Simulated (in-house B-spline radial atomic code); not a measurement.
# Re⁴⁸⁺: excited configurations

Aim: the energies of several excited configurations of Re⁴⁸⁺ above a reference configuration, each from its own self-consistent run.

Method: Dirac-Hartree-Fock, average of configuration, Fermi nucleus, basis-set limit. Code: in-house B-spline radial atomic code version 1.

### 1 The atom as given

```
element       : rhenium (Z = 75)
charge        : +48
electrons     : 27
configuration : [Ar] 3d9
Hamiltonian   : Dirac-Coulomb
nucleus       : Fermi, rms radius 5.370 fm
```

The outer shells:

[Ar] 3d9
```
[Ar] core
3d [↑↓][↑↓][↑↓][↑↓][↑ ]
```

The boxes draw the filling by Hund's rule, which heavy ions in jj coupling don't follow; these runs average over all states of the configuration.

The run's settings:

```ini
Z = 75
electrons = 27.0
configuration = [Ar] 3d9
hamiltonian = dirac
method = hf
spin_polarised = False
nucleus = fermi
rms_radius = 5.3698
mass_number = 187
atomic_mass = 186.955752217
speed_of_light = 137.035999084
```

From the earlier run of the reference: total energy -14979.354166 hartree. Levels, eight at most:

```
orbital  occupation  energy (eV)  <r> (bohr)
  2s1/2           2     -15207.8     0.07532
  2p1/2           2     -14649.8     0.06234
  2p3/2           4     -13198.2     0.07030
  3s1/2           2     -5381.90      0.1918
  3p1/2           2     -5140.12      0.1818
  3p3/2           4     -4801.61      0.1950
  3d3/2         3.6     -4422.74      0.1696
  3d5/2         5.4     -4348.74      0.1738
```

### 2 [Ne] 3s2 3p5 3d9 5d1

Settings: those of step 1 with these lines changed.

```diff
@@ -2,3 +2,3 @@
 electrons = 27.0
-configuration = [Ar] 3d9
+configuration = [Ne] 3s2 3p5 3d9 5d1
 hamiltonian = dirac
```

From the run's result record (rounded, not every field):

```text
{
  "status": "converged",
  "iterations": 8,
  "energy [hartree]": {"total": -14851.3684325, "kinetic": 16955.0743053, "nuclear": -34151.6778586, "coulomb": 2566.01529726, "exact_exchange": -220.780176414},
  "breit [hartree]": {"gaunt": 18.59883, "retardation": -1.89257, "frequency_dependence": -0.3390276},
  "qed [hartree]": {"self_energy": 14.61893, "uehling": -2.794417, "wichmann_kroll": 0.1132013},
  "recoil [hartree]": 0.02858439,
  "total_with_corrections [hartree]": -14823.0349053,
  "orbitals [hartree, bohr; first row names the columns]": [
    ["name", "occ", "eps", "<r>"],
    ["1s1/2", 2.0, -2752.0094, 0.018032],
    ["2s1/2", 2.0, -562.4238, 0.075264],
    ["2p1/2", 2.0, -542.02281, 0.062341],
    ["2p3/2", 4.0, -488.58732, 0.070304],
    ["3s1/2", 2.0, -199.91528, 0.19119],
    ["3p1/2", 1.6667, -191.42876, 0.18099],
    ["3p3/2", 3.3333, -178.89677, 0.19405],
    ["3d3/2", 3.6, -165.10793, 0.16869],
    ["3d5/2", 5.4, -162.36419, 0.17275],
    ["5d3/2", 0.4, -52.787358, 0.63639],
    ["5d5/2", 0.6, -52.334678, 0.64256]
  ],
  "sum_r [bohr^k]": {"-1": 455.3876, "1": 4.103592, "2": 1.111399},
  "energy_minus_base [hartree]": 127.985734,
  "energy_minus_base_with_corrections [hartree]": 127.730275
}
```

It took 0.51 s on 1 thread, shared host.

energy_minus_base is the energy less that of the reference run.

### 3 [Ne] 3s2 3p5 3d9 6g1

Settings: those of step 2 with these lines changed.

```diff
@@ -2,3 +2,3 @@
 electrons = 27.0
-configuration = [Ne] 3s2 3p5 3d9 5d1
+configuration = [Ne] 3s2 3p5 3d9 6g1
 hamiltonian = dirac
```

Result record:

```text
{
  "status": "converged",
  "iterations": 8,
  "energy [hartree]": {"total": -14832.4096597, "kinetic": 16935.5485985, "nuclear": -34098.0293338, "coulomb": 2550.55416542, "exact_exchange": -220.483089905},
  "breit [hartree]": {"gaunt": 18.57443, "retardation": -1.887483, "frequency_dependence": -0.3390729},
  "qed [hartree]": {"self_energy": 14.61948, "uehling": -2.794584, "wichmann_kroll": 0.1132081},
  "recoil [hartree]": 0.02859988,
  "total_with_corrections [hartree]": -14804.0950887,
  "orbitals [hartree, bohr; first row names the columns]": [
    ["name", "occ", "eps", "<r>"],
    ["1s1/2", 2.0, -2752.7316, 0.018032],
    ["2s1/2", 2.0, -563.09426, 0.075257],
    ["2p1/2", 2.0, -542.70814, 0.062334],
    ["2p3/2", 4.0, -489.26241, 0.070295],
    ["3s1/2", 2.0, -200.42008, 0.1911],
    ["3p1/2", 1.6667, -191.9467, 0.1809],
    ["3p3/2", 3.3333, -179.39863, 0.19394],
    ["3d3/2", 3.6, -165.64035, 0.16858],
    ["3d5/2", 5.4, -162.89138, 0.17264],
    ["6g7/2", 0.44444, -33.575786, 0.88774],
    ["6g9/2", 0.55556, -33.539042, 0.88914]
  ],
  "sum_r [bohr^k]": {"-1": 454.6723, "1": 4.350244, "2": 1.535881},
  "energy_minus_base [hartree]": 146.944506,
  "energy_minus_base_with_corrections [hartree]": 146.670092
}
```

Run time: 0.68 s. Hardware: 1 thread, shared host.

### 4 [Ne] 3s2 3p5 3d9 4d1

Settings: those of step 3 with these lines changed.

```diff
@@ -2,3 +2,3 @@
 electrons = 27.0
-configuration = [Ne] 3s2 3p5 3d9 6g1
+configuration = [Ne] 3s2 3p5 3d9 4d1
 hamiltonian = dirac
```

Result record:

```text
{
  "status": "converged",
  "iterations": 8,
  "energy [hartree]": {"total": -14883.1081562, "kinetic": 16987.1889302, "nuclear": -34243.5462768, "coulomb": 2594.52102629, "exact_exchange": -221.271835934},
  "breit [hartree]": {"gaunt": 18.6268, "retardation": -1.897875, "frequency_dependence": -0.3389776},
  "qed [hartree]": {"self_energy": 14.61803, "uehling": -2.794208, "wichmann_kroll": 0.1131929},
  "recoil [hartree]": 0.0285836,
  "total_with_corrections [hartree]": -14854.7526134,
  "orbitals [hartree, bohr; first row names the columns]": [
    ["name", "occ", "eps", "<r>"],
    ["1s1/2", 2.0, -2750.7753, 0.018032],
    ["2s1/2", 2.0, -561.23702, 0.075272],
    ["2p1/2", 2.0, -540.82191, 0.062348],
    ["2p3/2", 4.0, -487.39678, 0.070314],
    ["3s1/2", 2.0, -198.92823, 0.19133],
    ["3p1/2", 1.6667, -190.42615, 0.18114],
    ["3p3/2", 3.3333, -177.91661, 0.19424],
    ["3d3/2", 3.6, -164.09242, 0.16886],
    ["3d5/2", 5.4, -161.35539, 0.17293],
    ["4d3/2", 0.4, -84.818303, 0.37402],
    ["4d5/2", 0.6, -83.892356, 0.37901]
  ],
  "sum_r [bohr^k]": {"-1": 456.6125, "1": 3.84334, "2": 0.8103904},
  "energy_minus_base [hartree]": 96.2460099,
  "energy_minus_base_with_corrections [hartree]": 96.0125668
}
```

Wall time 0.5 s (1 thread, shared host).

### 5 Run with [Ar] 3d8 5p1

Settings: those of step 4 with these lines changed.

```diff
@@ -2,3 +2,3 @@
 electrons = 27.0
-configuration = [Ne] 3s2 3p5 3d9 4d1
+configuration = [Ar] 3d8 5p1
 hamiltonian = dirac
```

Result record:

```text
{
  "status": "converged",
  "iterations": 8,
  "energy [hartree]": {"total": -14874.6963724, "kinetic": 16995.7415406, "nuclear": -34208.6573379, "coulomb": 2560.31060894, "exact_exchange": -222.091184086},
  "breit [hartree]": {"gaunt": 18.77711, "retardation": -1.91807, "frequency_dependence": -0.3499292},
  "qed [hartree]": {"self_energy": 14.64559, "uehling": -2.795897, "wichmann_kroll": 0.1132794},
  "recoil [hartree]": 0.02868838,
  "total_with_corrections [hartree]": -14846.1956011,
  "orbitals [hartree, bohr; first row names the columns]": [
    ["name", "occ", "eps", "<r>"],
    ["1s1/2", 2.0, -2751.5712, 0.018034],
    ["2s1/2", 2.0, -562.78828, 0.075276],
    ["2p1/2", 2.0, -542.32607, 0.062297],
    ["2p3/2", 4.0, -488.94252, 0.07024],
    ["3s1/2", 2.0, -200.41327, 0.19101],
    ["3p1/2", 2.0, -191.59262, 0.18091],
    ["3p3/2", 4.0, -179.01941, 0.19398],
    ["3d3/2", 3.2, -165.54752, 0.16848],
    ["3d5/2", 4.8, -162.78863, 0.17254],
    ["5p1/2", 0.33333, -57.451359, 0.62182],
    ["5p3/2", 0.66667, -55.437445, 0.64516]
  ],
  "sum_r [bohr^k]": {"-1": 456.1474, "1": 4.116652, "2": 1.110112},
  "energy_minus_base [hartree]": 104.657794,
  "energy_minus_base_with_corrections [hartree]": 104.569579
}
```

Wall time 0.47 s (1 thread, shared host).

### 6 Configuration [Ar] 3d8 7s1

Settings: those of step 5 with these lines changed.

```diff
@@ -2,3 +2,3 @@
 electrons = 27.0
-configuration = [Ar] 3d8 5p1
+configuration = [Ar] 3d8 7s1
 hamiltonian = dirac
```

Result record:

```text
{
  "status": "converged",
  "iterations": 8,
  "energy [hartree]": {"total": -14846.9590846, "kinetic": 16967.2493557, "nuclear": -34128.1586797, "coulomb": 2535.79625903, "exact_exchange": -221.846019624},
  "breit [hartree]": {"gaunt": 18.73895, "retardation": -1.910901, "frequency_dependence": -0.3482805},
  "qed [hartree]": {"self_energy": 14.65349, "uehling": -2.797842, "wichmann_kroll": 0.113353},
  "recoil [hartree]": 0.02867334,
  "total_with_corrections [hartree]": -14818.4816409,
  "orbitals [hartree, bohr; first row names the columns]": [
    ["name", "occ", "eps", "<r>"],
    ["1s1/2", 2.0, -2752.668, 0.018034],
    ["2s1/2", 2.0, -563.78643, 0.075268],
    ["2p1/2", 2.0, -543.33291, 0.062292],
    ["2p3/2", 4.0, -489.93747, 0.070234],
    ["3s1/2", 2.0, -201.29119, 0.19093],
    ["3p1/2", 2.0, -192.46756, 0.18085],
    ["3p3/2", 4.0, -179.88355, 0.19391],
    ["3d3/2", 3.2, -166.44024, 0.1684],
    ["3d5/2", 4.8, -163.67779, 0.17245],
    ["7s1/2", 1.0, -28.370288, 1.2962]
  ],
  "sum_r [bohr^k]": {"-1": 455.0741, "1": 4.774179, "2": 2.526999},
  "energy_minus_base [hartree]": 132.395082,
  "energy_minus_base_with_corrections [hartree]": 132.283539
}
```

Wall time 0.49 s (1 thread, shared host).

Radial density 4πr²n(r) and radial functions P(r) = rR(r):

```
r (bohr)      4πr²n   3d5/2    7s1/2
 0.00172      18.49  0.0001   0.1116
 0.00261      32.53  0.0004   0.1461
 0.00395      53.26  0.0013   0.1822
 0.00597      78.68  0.0043   0.2104
 0.00904      100.5  0.0137   0.2111
  0.0137      105.5  0.0416   0.1535
  0.0207      95.02  0.1191   0.0108
  0.0314      99.82  0.3172  -0.1991
  0.0475      129.0  0.7448  -0.3314
  0.0718      118.6  1.4693  -0.1466
   0.109      90.33  2.2681   0.3304
   0.165      102.0  2.4316   0.3249
   0.249      47.62  1.5552  -0.4645
   0.377      3.843  0.4579  -0.0431
   0.571     0.3035  0.0414   0.5271
   0.864     0.6926  0.0006  -0.8322
    1.31      1.174  0.0000   1.0836
    1.98     0.1689  0.0000   0.4110
    3.00  2.812e-05  0.0000   0.0053
    4.54  1.445e-10  0.0000   0.0000
```

On the record's full grid the radial density has clear maxima near r = 0.011, 0.058, 0.17, 0.86, 1.3 bohr.

X-ray form factor of the spherical density:

```
sinθ/λ (1/Å)  f (electrons)
           0         27.000
         0.1         26.821
         0.2         26.362
         0.3         25.796
         0.4         25.269
         0.6         24.367
         0.8         23.226
           1         21.752
         1.4         18.573
         1.8         15.286
         2.5         10.583
           4          5.908
           6          3.993
```

### 7 All configurations in order

| net move | configuration | energy above the reference (eV) | with Breit, QED, recoil (eV) | largest <r> (bohr) |
| --- | --- | --- | --- | --- |
| 3p → 4d | [Ne] 3s2 3p5 3d9 4d1 | 2618.99 | 2612.64 | 0.379 |
| 3d → 5p | [Ar] 3d8 5p1 | 2847.88 | 2845.48 | 0.645 |
| 3p → 5d | [Ne] 3s2 3p5 3d9 5d1 | 3482.67 | 3475.72 | 0.643 |
| 3d → 7s | [Ar] 3d8 7s1 | 3602.65 | 3599.62 | 1.30 |
| 3p → 6g | [Ne] 3s2 3p5 3d9 6g1 | 3998.56 | 3991.10 | 0.889 |

Quantum defects of the promoted electron, δ = n − ζ/√(−2ε) with ζ = 49 and ε its orbital energy in hartree:

| promotion | δ |
| --- | --- |
| 3p → 4d | 0.225 |
| 3d → 5p | 0.374 |
| 3p → 5d | 0.219 |
| 3d → 7s | 0.495 |
| 3p → 6g | 0.019 |

What this shows: The lowest of them is 3p → 4d at 2618.99 eV and the highest 3p → 6g at 3998.56 eV. Two partly filled shells share a symmetry and can mix in the average, which may lower the energy, for: 3p → 4d; 3p → 5d. These are averages over configurations, without correlation, not spectroscopic levels.
